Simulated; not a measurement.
**CO on a GaAs(111) slab cut from the F-43m phase: a probe moved over the surface at fixed height**

How does the energy of CO on a GaAs(111) slab cut from the F-43m phase (16 atoms of substrate and one adsorbate in a 2 × 2 cell) change over two coordinates at once? A grid of runs gives the map.

Computed with an electronic-structure code (DFT PBE+D3(BJ), scalar-relativistic, plane waves, PAW, unless a step's input says otherwise).

4 further runs of the same task are left out: 4 set aside as unsound or not needed. Runs told in other sessions of the task aren't counted.

### Step 1. The starting structure

The structure is cubic, space group F-43m (No. 216). The conventional cell has a = 5.676 Å, b = 5.676 Å, c = 5.676 Å, α = 90.00°, β = 90.00°, γ = 90.00°. Around Ga (site symmetry -43m) lie 4 As at 2.46 Å. As (site symmetry -43m) has 4 Ga at 2.46 Å in its first shell of neighbours.

Structure file:

```cif
data_structure
_symmetry_space_group_name_H-M 'P 1'
_symmetry_Int_Tables_number 1
_cell_length_a 4.0137
_cell_length_b 4.0137
_cell_length_c 4.0137
_cell_angle_alpha 60.000
_cell_angle_beta 60.000
_cell_angle_gamma 60.000
_cell_volume 45.72
loop_
_atom_site_label
_atom_site_type_symbol
_atom_site_fract_x
_atom_site_fract_y
_atom_site_fract_z
_atom_site_occupancy
Ga1 Ga 0.00000 0.00000 0.00000 1
As1 As 0.75000 0.75000 0.75000 1
```

This cell was relaxed beforehand with the same method: volume 22.86 Å³/atom, gap on the mesh 0.43 eV.

### Step 2. The grid

Atoms count from 1 in the order of the input.

CO (O end down) is moved over the surface cell at a fixed height above a rigid substrate; the origin of the map has the adsorbate above Ga13; the height is held at 3.80 Å.

- position of O17 along the first surface vector, from above Ga13: 6 values from 0.000 to 0.833, periodic
- position of O17 along the second surface vector, from above Ga13: 6 values from 0.000 to 0.833, periodic

Nothing else is relaxed. Points are written as (first, second).

The two vectors of the plane (Å): (4.014, 0.000, 0.000); (-2.007, 3.476, 0.000).

Of the runs on the grid, 8 are shown in the steps below; the others differ only in the two coordinates.

### Step 3. Point (0/6, 0/6) of the map's two axes

The cell repeats along c, and a dipole correction in the vacuum removes the field between the copies.

Input file input.yaml:

```yaml
crystal:
  lattice:
    - [8.027406224, 0.0, 0.0]
    - [-4.013703112, 6.9519377164, 0.0]
    - [0.0, 0.0, 23.0911958249]
  atoms:
    - { symbol: As, position: [0.0, 0.0, 0.1732261954] }
    - { symbol: As, position: [0.0, 0.5, 0.1732261954] }
    - { symbol: As, position: [0.5, 0.0, 0.1732261954] }
    - { symbol: As, position: [0.5, 0.5, 0.1732261954] }
    - { symbol: Ga, position: [0.1666666667, 0.3333333333, 0.2087069788] }
    - { symbol: Ga, position: [0.1666666667, 0.8333333333, 0.2087069788] }
    - { symbol: Ga, position: [0.6666666667, 0.3333333333, 0.2087069788] }
    - { symbol: Ga, position: [0.6666666667, 0.8333333333, 0.2087069788] }
    - { symbol: As, position: [0.1666666667, 0.3333333333, 0.3238233816] }
    - { symbol: As, position: [0.1666666667, 0.8333333333, 0.3238233816] }
    - { symbol: As, position: [0.6666666667, 0.3333333333, 0.3238233816] }
    - { symbol: As, position: [0.6666666667, 0.8333333333, 0.3238233816] }
    - { symbol: Ga, position: [0.3333333333, 0.1666666667, 0.3525670947] }
    - { symbol: Ga, position: [0.3333333333, 0.6666666667, 0.3525670947] }
    - { symbol: Ga, position: [0.8333333333, 0.1666666667, 0.3525670947] }
    - { symbol: Ga, position: [0.8333333333, 0.6666666667, 0.3525670947] }
    - { symbol: O, position: [0.3333333333, 0.1666666667, 0.5171319803] }
    - { symbol: C, position: [0.3333333333, 0.1666666667, 0.5669345115] }
basis:
  ecutwfc: 420
kpoints:
  mp_grid: { grid: [6, 6, 1] }
hamiltonian:
  xc: pbe
  pseudopotentials: { kind: paw, paw: { folder: soft_1 } }
  dispersion: d3bj
scf:
  occupations: { method: gaussian, width: 0.05 }
output:
  forces: true
  eigenvalues: true
efield:
  axis: 3
  dipole_correction: true
  ramp_width: 0.04
```

Started as:

```sh
$ dft run input.yaml --threads 4 --pin off --max-ram 12288MiB --backend cpu --events-out ev --progress --plain --runs-dir out
```

The log of the run, cut to the lines that bear on the results:

```text
Warning: RAYON_NUM_THREADS=4 ignored (pool sized by the plan → 4); use --threads N
[...]
Pseudopotentials: kind: paw
Pseudopotential: As, paw, valence charge 15, recommended cutoff 420 eV (normal), <dir>
Pseudopotential: Ga, paw, valence charge 13, recommended cutoff 420 eV (normal), <dir>
Pseudopotential: O, paw, valence charge 6, recommended cutoff 420 eV (normal), <dir>
Pseudopotential: C, paw, valence charge 4, recommended cutoff 420 eV (normal), <dir>
Functional definition: PBE
[...]
Crystal: 18 atoms, lattice volume = 1288.628 Å³
Basis set: ecut = 420 eV, 25247 PW (Γ), exchange–correlation on 108×108×320 points (8 copies of the dense FFT grid, shifted against one another)
Bands: 141, of which v1, the nominal top of the filled ones, is band 117 counted from 1 (116 counted from 0)
Symmetry: 6 space group operations
Space group: P3m1 (ITA 156), of the structure as read, at distance tolerance 1.1e-4 Å
k-points: 7 of 36 (time reversal used)
[...]
SCF iter   1: F=—  HF=-69936.968537 eV  |F-HF|=—  |Δ(HF+E_count)|=         —  Δρ=2.67e-2  dr2=2.05e1  ethr=3.10e-3  p=0.000 e·Å  D=3.22e-6 V/Å  ΔV_dip=-0.00 eV  dr2_dipole=4.45e0  V_vac-E_F(+/−)=5.81/5.81 eV  ⟨swp⟩=6.1  Hψ=3912  notcnv=0  defer=20
[...]
SCF iter  14: F=-69933.326224 eV  HF=-69933.326224 eV  |F-HF|=4.71e-8  |Δ(HF+E_count)|=   2.57e-7  Δρ=9.99e-7  dr2=2.04e-8  ethr=4.27e-11  p=0.620 e·Å  D=8.71e-2 V/Å  ΔV_dip=-2.01 eV  dr2_dipole=2.94e-9  V_vac-E_F(+/−)=3.27/5.28 eV  ⟨swp⟩=14.3  Hψ=5418  notcnv=0
[...]
SCF converged after 14 iterations
Free energy (F): -69933.326224 eV
[...]
E sigma→0 (E₀):  -69933.324758 eV
Entropy (-TS):   -0.002932 eV (-0.163 meV/atom)
Fermi energy:    -0.353956 eV
Dipole field:    D = 0.087053 V/Å  (p = 0.619938 e·Å, saw-weighted, corrected)
Work function:   Φ+ = 3.2741 eV   Φ− = 5.2842 eV
Levels:          The Fermi level and band energies are counted from a zero that moves with the ramp; work functions are not
[...]
--- Forces (eV/Å), atoms counted from 1 ---
  atom   1  As     0.00029334     0.00016936     0.49155560
  atom   2  As     0.00000000    -0.00000000     0.49013647
  atom   3  As    -0.00029334     0.00016936     0.49155560
  atom   4  As     0.00000000    -0.00033872     0.49155560
  atom   5  Ga    -0.00266233     0.00153710    -0.49331789
  atom   6  Ga    -0.00000000    -0.00307420    -0.49331789
  atom   7  Ga     0.00266233     0.00153710    -0.49331789
  atom   8  Ga    -0.00000000     0.00000000    -0.49431276
[...]
--- Band table (eV; the first three rows and the last of 7) ---
[...]
```

It took 38 s on 4 threads of Arm Neoverse V2, shared host; peak memory 3.5 GiB.

This gives work function 3.27 eV (top face), 5.28 eV (bottom face); gap on the mesh 0.05 eV, too small against the smearing to count; dipole along +c 0.620 e·Å per cell.

### Step 4. Grid point (0/6, 2/6) of the map's two axes

Edit input.yaml of step 3 so:

```diff
@@ -22,4 +22,4 @@
     - { symbol: Ga, position: [0.8333333333, 0.6666666667, 0.3525670947] }
-    - { symbol: O, position: [0.3333333333, 0.1666666667, 0.5171319803] }
-    - { symbol: C, position: [0.3333333333, 0.1666666667, 0.5669345115] }
+    - { symbol: O, position: [0.3333333333, 0.3333333333, 0.5171319803] }
+    - { symbol: C, position: [0.3333333333, 0.3333333333, 0.5669345115] }
 basis:
```

Started as:

```sh
$ dft run input.yaml --threads 4 --pin off --max-ram 12288MiB --backend cpu --events-out ev --progress --plain --runs-dir out
```

The log of the run, cut to the lines that bear on the results:

```text
Warning: RAYON_NUM_THREADS=4 ignored (pool sized by the plan → 4); use --threads N
[...]
[... 6 set-up lines as earlier in the session ...]
[...]
Crystal: 18 atoms, lattice volume = 1288.628 Å³
Basis set: ecut = 420 eV, 25247 PW (Γ), exchange–correlation on 108×108×320 points (8 copies of the dense FFT grid, shifted against one another)
Bands: 141, of which v1, the nominal top of the filled ones, is band 117 counted from 1 (116 counted from 0)
Symmetry: 1 space group operations
Space group: P1 (ITA 1), of the structure as read, at distance tolerance 1.1e-4 Å
[...]
SCF converged after 14 iterations
Free energy (F): -69933.326576 eV
[...]
E sigma→0 (E₀):  -69933.325091 eV
Entropy (-TS):   -0.002970 eV (-0.165 meV/atom)
Fermi energy:    -0.365184 eV
Dipole field:    D = 0.085968 V/Å  (p = 0.612215 e·Å, saw-weighted, corrected)
Work function:   Φ+ = 3.2996 eV   Φ− = 5.2847 eV
Levels:          The Fermi level and band energies are counted from a zero that moves with the ramp; work functions are not
[...]
--- Forces (eV/Å), atoms counted from 1 ---
  atom   1  As     0.00020173    -0.00083457     0.49034548
  atom   2  As    -0.00112942     0.00118053     0.48971569
  atom   3  As    -0.00052781    -0.00012528     0.49190806
  atom   4  As     0.00021974     0.00007902     0.48986316
  atom   5  Ga    -0.00124510     0.00071237    -0.48752549
  atom   6  Ga    -0.00066825    -0.00174100    -0.49437617
  atom   7  Ga     0.00120176     0.00150304    -0.49266594
  atom   8  Ga     0.00090945    -0.00049553    -0.49318945
[...]
--- Band table (eV; the first three rows and the last of 20) ---
[...]
```

Run time: 1.8 min. Hardware: 4 threads of Arm Neoverse V2, shared host; peak memory 4.8 GiB.

Read from this run: work function 3.30 eV (top face), 5.28 eV (bottom face); gap on the mesh 0.05 eV, too small against the smearing to count; dipole along +c 0.612 e·Å per cell.

### Step 5. The run at (2/6, 4/6) of the map's two axes

Edit input.yaml of step 4 so:

```diff
@@ -22,4 +22,4 @@
     - { symbol: Ga, position: [0.8333333333, 0.6666666667, 0.3525670947] }
-    - { symbol: O, position: [0.3333333333, 0.3333333333, 0.5171319803] }
-    - { symbol: C, position: [0.3333333333, 0.3333333333, 0.5669345115] }
+    - { symbol: O, position: [0.5, 0.5, 0.5171319803] }
+    - { symbol: C, position: [0.5, 0.5, 0.5669345115] }
 basis:
```

Started as:

```sh
$ dft run input.yaml --threads 4 --pin off --max-ram 12288MiB --backend cpu --events-out ev --progress --plain --runs-dir out
```

The log of the run, cut to the lines that bear on the results:

```text
Warning: RAYON_NUM_THREADS=4 ignored (pool sized by the plan → 4); use --threads N
[...]
[... 6 set-up lines as earlier in the session ...]
[...]
Crystal: 18 atoms, lattice volume = 1288.628 Å³
Basis set: ecut = 420 eV, 25247 PW (Γ), exchange–correlation on 108×108×320 points (8 copies of the dense FFT grid, shifted against one another)
Bands: 141, of which v1, the nominal top of the filled ones, is band 117 counted from 1 (116 counted from 0)
[... 2 set-up lines as earlier in the session ...]
[...]
SCF converged after 14 iterations
Free energy (F): -69933.328861 eV
[...]
E sigma→0 (E₀):  -69933.327373 eV
Entropy (-TS):   -0.002976 eV (-0.165 meV/atom)
Fermi energy:    -0.370878 eV
Dipole field:    D = 0.085427 V/Å  (p = 0.608362 e·Å, saw-weighted, corrected)
Work function:   Φ+ = 3.3124 eV   Φ− = 5.2850 eV
Levels:          The Fermi level and band energies are counted from a zero that moves with the ramp; work functions are not
[...]
--- Forces (eV/Å), atoms counted from 1 ---
  atom   1  As     0.00075159    -0.00043393     0.49057246
  atom   2  As     0.00000000     0.00086786     0.49057246
  atom   3  As    -0.00075159    -0.00043393     0.49057246
  atom   4  As     0.00000000    -0.00000000     0.48954573
  atom   5  Ga    -0.00006531    -0.00003771    -0.49086171
  atom   6  Ga    -0.00000000     0.00000000    -0.49420884
  atom   7  Ga     0.00006531    -0.00003771    -0.49086171
  atom   8  Ga    -0.00000000     0.00007542    -0.49086171
[...]
--- Band table (eV; the first three rows and the last of 7) ---
[...]
```

Wall time 38 s (4 threads of Arm Neoverse V2, shared host); peak memory 3.5 GiB.

Read from this run: work function 3.31 eV (top face), 5.29 eV (bottom face); gap on the mesh 0.05 eV, too small against the smearing to count; dipole along +c 0.608 e·Å per cell.

(Continued in part 2 of 2.)
